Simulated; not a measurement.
Molecular dynamics of Sr$_{8}$Li$_{3}$Os$_{4}$O$_{24}$, charge -1

input.yaml

```yaml
accuracy: low
crystal:
  lattice:
    - [8.090169, 0.0, 0.0]
    - [0.0, 8.090169, 0.0]
    - [0.0, 0.0, 8.090169]
  atoms:
    - { symbol: Li, position: [0.47347159, 0.51951202, 0.49439195] }
    - { symbol: Sr, position: [0.23304776, 0.27806875, 0.25072806] }
    - { symbol: Sr, position: [0.77470004, 0.70651472, 0.77553783] }
    - { symbol: Os, position: [0.00169571, 0.0050147, -0.01254751] }
    - { symbol: O, position: [0.23385757, 0.46970277, 0.49736659] }
    - { symbol: O, position: [0.76108065, 0.53069967, 0.49612132] }
    - { symbol: O, position: [0.54347095, 0.20675751, 0.55057317] }
    - { symbol: O, position: [0.43046561, 0.75662162, 0.43314064] }
    - { symbol: O, position: [0.48723266, 0.44751973, 0.25799085] }
    - { symbol: O, position: [0.45046904, 0.52563333, 0.76013339] }
    - { symbol: Li, position: [0.043385, 0.00139942, 0.52125176] }
    - { symbol: Sr, position: [0.70321475, 0.76836801, 0.25148029] }
    - { symbol: Sr, position: [0.31000848, 0.26393485, 0.7643548] }
    - { symbol: Os, position: [0.50853809, 0.4964321, 0.00074596] }
    - { symbol: O, position: [0.70643091, -0.07959399, 0.53187843] }
    - { symbol: O, position: [0.24845161, 0.09067646, 0.44890191] }
    - { symbol: O, position: [0.03733913, 0.73943027, 0.48243502] }
    - { symbol: O, position: [-0.02764831, 0.2780232, 0.50043031] }
    - { symbol: O, position: [-0.01960969, 0.01071261, 0.2235974] }
    - { symbol: O, position: [0.00747852, 0.01592083, 0.74096195] }
    - { symbol: Li, position: [0.02940148, 0.484194, 0.00842153] }
    - { symbol: Sr, position: [0.78986727, 0.21794284, 0.76371056] }
    - { symbol: Sr, position: [0.23778395, 0.75534755, 0.23149079] }
    - { symbol: Os, position: [0.48688939, -0.00233394, 0.49478829] }
    - { symbol: O, position: [0.74583196, 0.52704626, 0.04076583] }
    - { symbol: O, position: [0.28955942, 0.4834124, 0.02974256] }
    - { symbol: O, position: [-0.00693084, 0.26018024, -0.00637002] }
    - { symbol: O, position: [0.03939927, 0.77300028, -0.00864267] }
    - { symbol: O, position: [0.01125845, 0.51560811, 0.75373899] }
    - { symbol: O, position: [0.01637551, 0.5191003, 0.26855488] }
    - { symbol: Sr, position: [0.22492159, 0.72609372, 0.7643248] }
    - { symbol: Sr, position: [0.74870173, 0.25220901, 0.27137886] }
    - { symbol: Os, position: [-0.00219948, 0.50483577, 0.49066297] }
    - { symbol: O, position: [0.21796453, 0.05876525, 0.00298204] }
    - { symbol: O, position: [0.7744417, -0.00397867, -0.02347524] }
    - { symbol: O, position: [0.50264506, 0.72105822, 0.00141831] }
    - { symbol: O, position: [0.56848585, 0.28170693, -0.06345586] }
    - { symbol: O, position: [0.39693038, -0.05238923, 0.71369422] }
    - { symbol: O, position: [0.5034821, 0.04784664, 0.27056106] }
total_charge: -1
basis:
  ecutwfc: 420.0
kpoints:
  mp_grid: { grid: [2, 2, 2] }
hamiltonian:
  xc: pbesol
scf:
  occupations: { method: fermi_dirac, width: 0.05 }
  lower_state_search: "off"
md:
  timestep: 1
  n_steps: 190
  ensemble: nvt_langevin
  temperature: 1120.0
  initial_velocities: maxwell_boltzmann
  seed: 516124
  friction: 0.02
```

Run as:

```bash
$ dft run input.yaml --threads 4 --pin off --max-ram 10240MiB --backend cpu --events-out ev --progress --plain --runs-dir out
```

It goes on from the last frame of an earlier run, with new velocities.

Output, in part (step lines):

```
md step     0: t =     0.00 fs  T =  1091.3 K  F+E_penalty+E_count = -87016.54340053 eV  E_kin = 5.501306 eV  (14 SCF iters)
md step     1: t =     1.00 fs  T =  1143.2 K  F+E_penalty+E_count = -87016.40528972 eV  E_kin = 5.762983 eV  (12 SCF iters)
md step     2: t =     2.00 fs  T =  1025.0 K  F+E_penalty+E_count = -87016.26699523 eV  E_kin = 5.167266 eV  (11 SCF iters)
md step     3: t =     3.00 fs  T =   982.9 K  F+E_penalty+E_count = -87016.13888054 eV  E_kin = 4.954780 eV  (11 SCF iters)
md step     4: t =     4.00 fs  T =  1019.6 K  F+E_penalty+E_count = -87016.01494306 eV  E_kin = 5.139949 eV  (11 SCF iters)
md step     5: t =     5.00 fs  T =  1029.9 K  F+E_penalty+E_count = -87015.89380879 eV  E_kin = 5.191670 eV  (9 SCF iters)
md step     6: t =     6.00 fs  T =  1053.6 K  F+E_penalty+E_count = -87015.79508413 eV  E_kin = 5.311383 eV  (9 SCF iters)
md step     7: t =     7.00 fs  T =  1110.4 K  F+E_penalty+E_count = -87015.74222609 eV  E_kin = 5.597535 eV  (9 SCF iters)
[... lines left out ...]
```

The steps, from the saved trajectory:

```
time (fs)  T (K)  potential energy less start (eV)
      0.0   1091                             0.000
      6.0   1054                             0.748
     12.0   1156                             0.598
     18.0   1169                             0.057
     24.0   1211                             0.016
     30.0   1357                             0.259
     36.0   1351                            -0.021
     42.0   1250                             0.104
     48.0   1045                             0.464
     54.0   1143                             0.389
     60.0   1291                            -0.166
     66.0   1359                            -0.432
     72.0   1216                            -0.003
     78.0   1022                             0.415
     84.0   1110                             0.021
     90.0   1236                            -0.333
     96.0   1015                             0.345
    102.0   1173                             0.073
    108.0   1042                            -0.159
    114.0    932                             0.582
    120.0    923                             1.050
    126.0   1085                             0.602
    132.0   1299                            -0.396
    138.0   1370                            -0.856
    144.0   1265                            -0.794
    150.0   1125                            -0.527
    156.0   1018                             0.574
    162.0    943                             0.964
    168.0   1141                            -0.001
    174.0   1391                            -0.593
    180.0   1420                            -0.526
    186.0   1186                             0.549
```

The run went to its last step. A run of 0.19 ps of so small a system gives no equilibrium averages. Limits of this set-up: coarse k mesh, low accuracy level, charged cell in a uniform background, uncorrected.

Mean squared displacements from the first frame to the last, about the centre of mass: Li 0.30 Å², Sr 0.20 Å², Os 0.05 Å², O 0.23 Å².

Last frame:

```xyz
39
Lattice="8.0902 0.0000 0.0000 0.0000 8.0902 0.0000 0.0000 0.0000 8.0902" Properties=species:S:1:pos:R:3
Li 4.449 3.776 3.903
Sr 2.271 2.101 1.926
Sr 6.287 6.018 6.094
Os -0.098 -0.071 -0.288
O 1.778 3.489 3.921
O 6.278 4.342 3.836
O 4.419 1.606 4.543
O 3.342 6.094 4.065
O 4.178 3.319 1.901
O 4.128 5.024 6.529
Li 0.039 0.018 3.947
Sr 6.397 6.353 1.909
Sr 2.237 1.844 6.133
Os 4.265 4.245 0.148
O 5.715 -0.660 4.277
O 2.117 0.358 3.716
O 0.169 5.816 4.249
O -0.268 1.992 3.655
O 0.043 -0.039 1.814
O 0.087 0.167 6.016
Li -0.091 4.012 -0.156
Sr 5.934 2.069 6.114
Sr 1.865 6.425 2.257
Os 3.961 -0.020 4.077
O 6.100 4.424 0.095
O 2.378 4.264 -0.073
O -0.534 2.050 -0.072
O 0.106 6.168 -0.269
O -0.135 4.005 5.822
O 0.301 4.134 2.111
Sr 2.047 5.920 6.025
Sr 6.132 2.000 2.092
Os 0.011 3.924 3.920
O 1.725 0.006 0.010
O 6.243 -0.351 -0.327
O 4.337 5.707 1.147
O 4.271 2.525 -0.465
O 3.727 -0.135 5.840
O 4.276 0.196 2.196
```

Time of the run: 53 min on 4 threads of Intel(R) Xeon(R) Processor @ 2.70GHz (shared host), peak memory 2.8 GiB.
